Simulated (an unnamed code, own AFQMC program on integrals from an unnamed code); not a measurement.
# SiGeH₃ (doublet): AFQMC on the coupled-cluster ladder at distance Si1–Ge2 = 1.969 Å, cc-pVDZ, part 2 of 2

unnamed code, Gaussian basis, and an in-house AFQMC program on its integrals; all values are calculated; cc-pVDZ, frozen cores.

## 10. CCSD(T) on ROHF

Input file in.yaml:

```yaml
crystal:
  periodic: [false, false, false]
  atoms:
    - {symbol: Si, position_ang: [0.005660, -0.000001, 1.452455]}
    - {symbol: Ge, position_ang: [0.001762, 0.000000, -0.516542]}
    - {symbol: H, position_ang: [-1.510208, -0.000015, -0.859184]}
    - {symbol: H, position_ang: [0.612744, 1.244920, -1.193188]}
    - {symbol: H, position_ang: [0.612770, -1.244907, -1.193189]}
basis:
  gaussian: {orbitals: cc-pVDZ}
magnetization: {spin_polarized: false, initial_magnetization: 1}
correlation: {method: ccsd_t, electrons: outside_noble_gas, hamiltonian_folder: ham}
```

Run with:

```console
$ dft run in.yaml --threads 1 --pin off --events-out ev --progress --plain --max-ram 1382MiB
```

What it wrote:

```text
Functional definition: HF
  name "HF"
  cite "Fock, Z. Phys. 61, 126 (1930) doi:10.1007/BF01340294"
  parent pbe
  exchange = exact_x
  correlation = 0
640 factors; integrals over basis functions are off by at most 9.1e-4 eV
mean field evaluation 1: about -64377.3876 eV, gradient 9.9e0 eV
mean field evaluation 2: about -64377.3956 eV, gradient 9.9e0 eV
mean field evaluation 4: about -64378.2054 eV, gradient 6.1e-1 eV
mean field evaluation 8: about -64378.2093 eV, gradient 5.3e-4 eV
mean field evaluation 16: about -64377.7452 eV, gradient 4.6e0 eV
mean field evaluation 32: about -64378.2070 eV, gradient 3.1e-1 eV
mean field evaluation 64: about -64375.9585 eV, gradient 2.1e-2 eV
mean field evaluation 96: about -64375.9582 eV, gradient 1.3e-1 eV
mean field evaluation 128: about -64378.2093 eV, gradient 3.1e-3 eV
mean field evaluation 160: about -64375.9585 eV, gradient 4.1e-4 eV
mean field -64378.20928900 eV, -2365.8555542530 hartree, gradient 1.0e-6 eV, S^2 0.750000; 8 other end points of the search recorded, 0 dependent functions left out
mean field evaluation 192: about -64378.3609 eV, gradient 7.2e-4 eV
mean field evaluation 224: about -64378.0115 eV, gradient 2.3e0 eV
determinant -64378.20928900 eV, -2365.8555542530 hartree, with singles and doubles -64383.89396628 eV, -2366.0644622902 hartree
determinant -64378.02378385 eV, -2365.8487370646 hartree, with singles and doubles -64383.71516079 eV, -2366.0578913094 hartree
determinant -64375.95850635 eV, -2365.7728395163 hartree, with singles and doubles -64381.66450305 eV, -2365.9825310275 hartree
determinant -64375.59385702 eV, -2365.7594389007 hartree, with singles and doubles -64381.30105740 eV, -2365.9691746462 hartree
determinant -64378.20928900 eV, -2365.8555542530 hartree, with singles and doubles -64383.89406447 eV, -2366.0644658986 hartree
determinant -64378.02378385 eV, -2365.8487370646 hartree, with singles and doubles -64383.71521828 eV, -2366.0578934223 hartree
19 core orbitals not correlated: weight in the atoms' cores, before any rotation towards them, 0.999 or more for the frozen orbitals, at most 0.000 for the correlated occupied ones
reference -64378.20928900 eV, -2365.8555542530 hartree; 6, 5 occupied and 35, 36 virtual orbitals, 640 factors
second order -4.47703529 eV of doubles, -0.06207214 eV of singles
cycle   1  -5.68477258 eV  change    2.9e-6 eV  update   2.4e-6
perturbative correction -0.15566958 eV, -0.0057207515 hartree
Total energy: -64384.04973115 eV, -2366.0701865436 hartree
```

Wall time 13 s (1 thread of Arm Neoverse V1, shared host).

From the report: correlation -5.8404 eV; T1 0.021; largest double amplitude 0.09.

This run also writes the integrals to the folder ham.

## 11. Phaseless AFQMC, CISD trial on ROHF

It reads the integrals that the CCSD(T) run on this determinant wrote.

Run with:

```console
$ afqmc ham --method phaseless --trial cisd --walkers 60 --populations 1 --least-time 40 --time-step 0.005 --steps-per-block 50 --equilibration-blocks 28 --max-blocks 300 --target-error 0.0004 --factor-cut 1e-05 --start spin_pure --seed 3596 --release-times 0.24,0.51,0.99,1.62,2.4 --release-step 0.03 --release-every 4 --taylor-order 6
```

What it wrote:

```text
orbitals 41  electrons 6 5  factors 337 of 640
reference energy -2365.85555425 Eh
CCSD correlation -0.20891143 Eh in 16 cycles, weight of the determinant in the CISD state 0.8597
energy of the start -2366.064465 Eh
 block  time / (1/Eh)  mean weight  energy / Eh
     1     0.250  0.9986  -2366.060980
     2     0.500  0.9984  -2366.061146
     3     0.750  1.0011  -2366.062727
     4     1.000  0.9989  -2366.064424
     5     1.250  1.0018  -2366.065901
     6     1.500  1.0015  -2366.067129
     7     1.750  1.0005  -2366.066741
     8     2.000  0.9989  -2366.067455
     9     2.250  1.0004  -2366.068398
    10     2.500  1.0013  -2366.066342
    13     3.250  0.9978  -2366.067338
    17     4.250  0.9992  -2366.070263
    21     5.250  0.9995  -2366.067424
    25     6.250  0.9995  -2366.067102
    29     7.250  1.0007  -2366.067227
    33     8.250  0.9996  -2366.072517
    37     9.250  1.0006  -2366.067474
    41    10.250  1.0012  -2366.074070
    45    11.250  1.0014  -2366.070896
    49    12.250  0.9995  -2366.070512
    53    13.250  1.0003  -2366.067803
    57    14.250  1.0013  -2366.067077
    61    15.250  1.0005  -2366.081761
    65    16.250  1.0014  -2366.069713
    69    17.250  1.0001  -2366.069822
    73    18.250  1.0011  -2366.069871
    77    19.250  1.0001  -2366.075785
    81    20.250  0.9989  -2366.070304
    85    21.250  1.0008  -2366.071625
    89    22.250  0.9992  -2366.077021
    93    23.250  1.0008  -2366.071841
    97    24.250  1.0008  -2366.074831
   101    25.250  1.0008  -2366.073681
   105    26.250  1.0022  -2366.068613
   109    27.250  0.9999  -2366.071582
   113    28.250  0.9998  -2366.072443
   117    29.250  0.9992  -2366.073672
   121    30.250  1.0010  -2366.072260
   125    31.250  1.0007  -2366.068973
   129    32.250  0.9989  -2366.069506
   133    33.250  0.9995  -2366.067091
   137    34.250  1.0014  -2366.068704
   141    35.250  1.0010  -2366.071251
   145    36.250  1.0009  -2366.066146
   149    37.250  0.9997  -2366.070946
   153    38.250  0.9996  -2366.070962
   157    39.250  0.9979  -2366.070472
   161    40.250  0.9995  -2366.078054
   165    41.250  0.9997  -2366.075182
   169    42.250  0.9973  -2366.070897
   173    43.250  1.0013  -2366.074124
   177    44.250  0.9998  -2366.072563
   181    45.250  0.9991  -2366.068400
   185    46.250  0.9992  -2366.070662
blocks merged  error / Eh  count
     1  0.000232  160
     2  0.000305  80
     4  0.000349  40
     8  0.000372  20
    16  0.000471  10
released: time / (1/Eh)  energy / Eh  error  mean overlap
  0.24  -2366.071210  0.000473  1.0015
  0.51  -2366.071066  0.000454  1.0205
  0.99  -2366.071677  0.000502  1.0081
  1.62  -2366.071785  0.000568  1.0156
  2.40  -2366.072226  0.000532  0.9989
energy -2366.071542 +/- 0.000372 Eh
```

Hardware: 1 thread of Arm Neoverse V1, shared host.

Energy -64384.0866 ± 0.0101 eV. Caveats: constraint bias not in the error. The error still grows with block length (0.0095 to 0.0128 eV), so the bar may be too small.

## 12. AFQMC on the ladder

On the UHF determinant, counted from CCSD(T) (a yardstick, not exact):

| level | energy (eV) | from CCSD(T) (kcal/mol) | statistical error (kcal/mol) |
| --- | --- | --- | --- |
| HF | -64378.4007 | +130.07 |  |
| MP2 | -64382.6116 | +32.97 |  |
| CCSD | -64383.8850 | +3.60 |  |
| CCSD(T) | -64384.0411 | 0.00 |  |
| Phaseless AFQMC, CISD trial, step 0.005, 60 walkers | -64384.0673 | -0.60 | 0.32 |

On the ROHF determinant, counted from CCSD(T) (a yardstick, not exact):

| level | energy (eV) | from CCSD(T) (kcal/mol) | statistical error (kcal/mol) |
| --- | --- | --- | --- |
| HF | -64378.2093 | +134.68 |  |
| MP2 | -64382.7484 | +30.01 |  |
| CCSD | -64383.8941 | +3.59 |  |
| CCSD(T) | -64384.0497 | 0.00 |  |
| Phaseless AFQMC, CISD trial, step 0.005, 60 walkers | -64384.0866 | -0.85 | 0.23 |

The functionals' totals stand on their own zeros and serve differences with other points: PBE -64426.637 eV; r2SCAN -64438.359 eV; PBE0 -64428.983 eV; B3LYP -64441.284 eV; wB97M-V -64435.459 eV; B2PLYP -64424.317 eV.

## 13. Summary of results

This closing draws on all 2 parts.

```
                                        quantity                  value
 Phaseless AFQMC, CISD trial on UHF from CCSD(T)  -0.60 ± 0.32 kcal/mol
Phaseless AFQMC, CISD trial on ROHF from CCSD(T)  -0.85 ± 0.23 kcal/mol
```

In words: On UHF the phaseless walk with the CISD trial lies -0.60 kcal/mol from CCSD(T), within three error bars. On ROHF the phaseless walk with the CISD trial lies -0.85 kcal/mol from CCSD(T), 4 times its error bar. Error bars are statistical and leave out the constraint, the time step and what remains of the start.
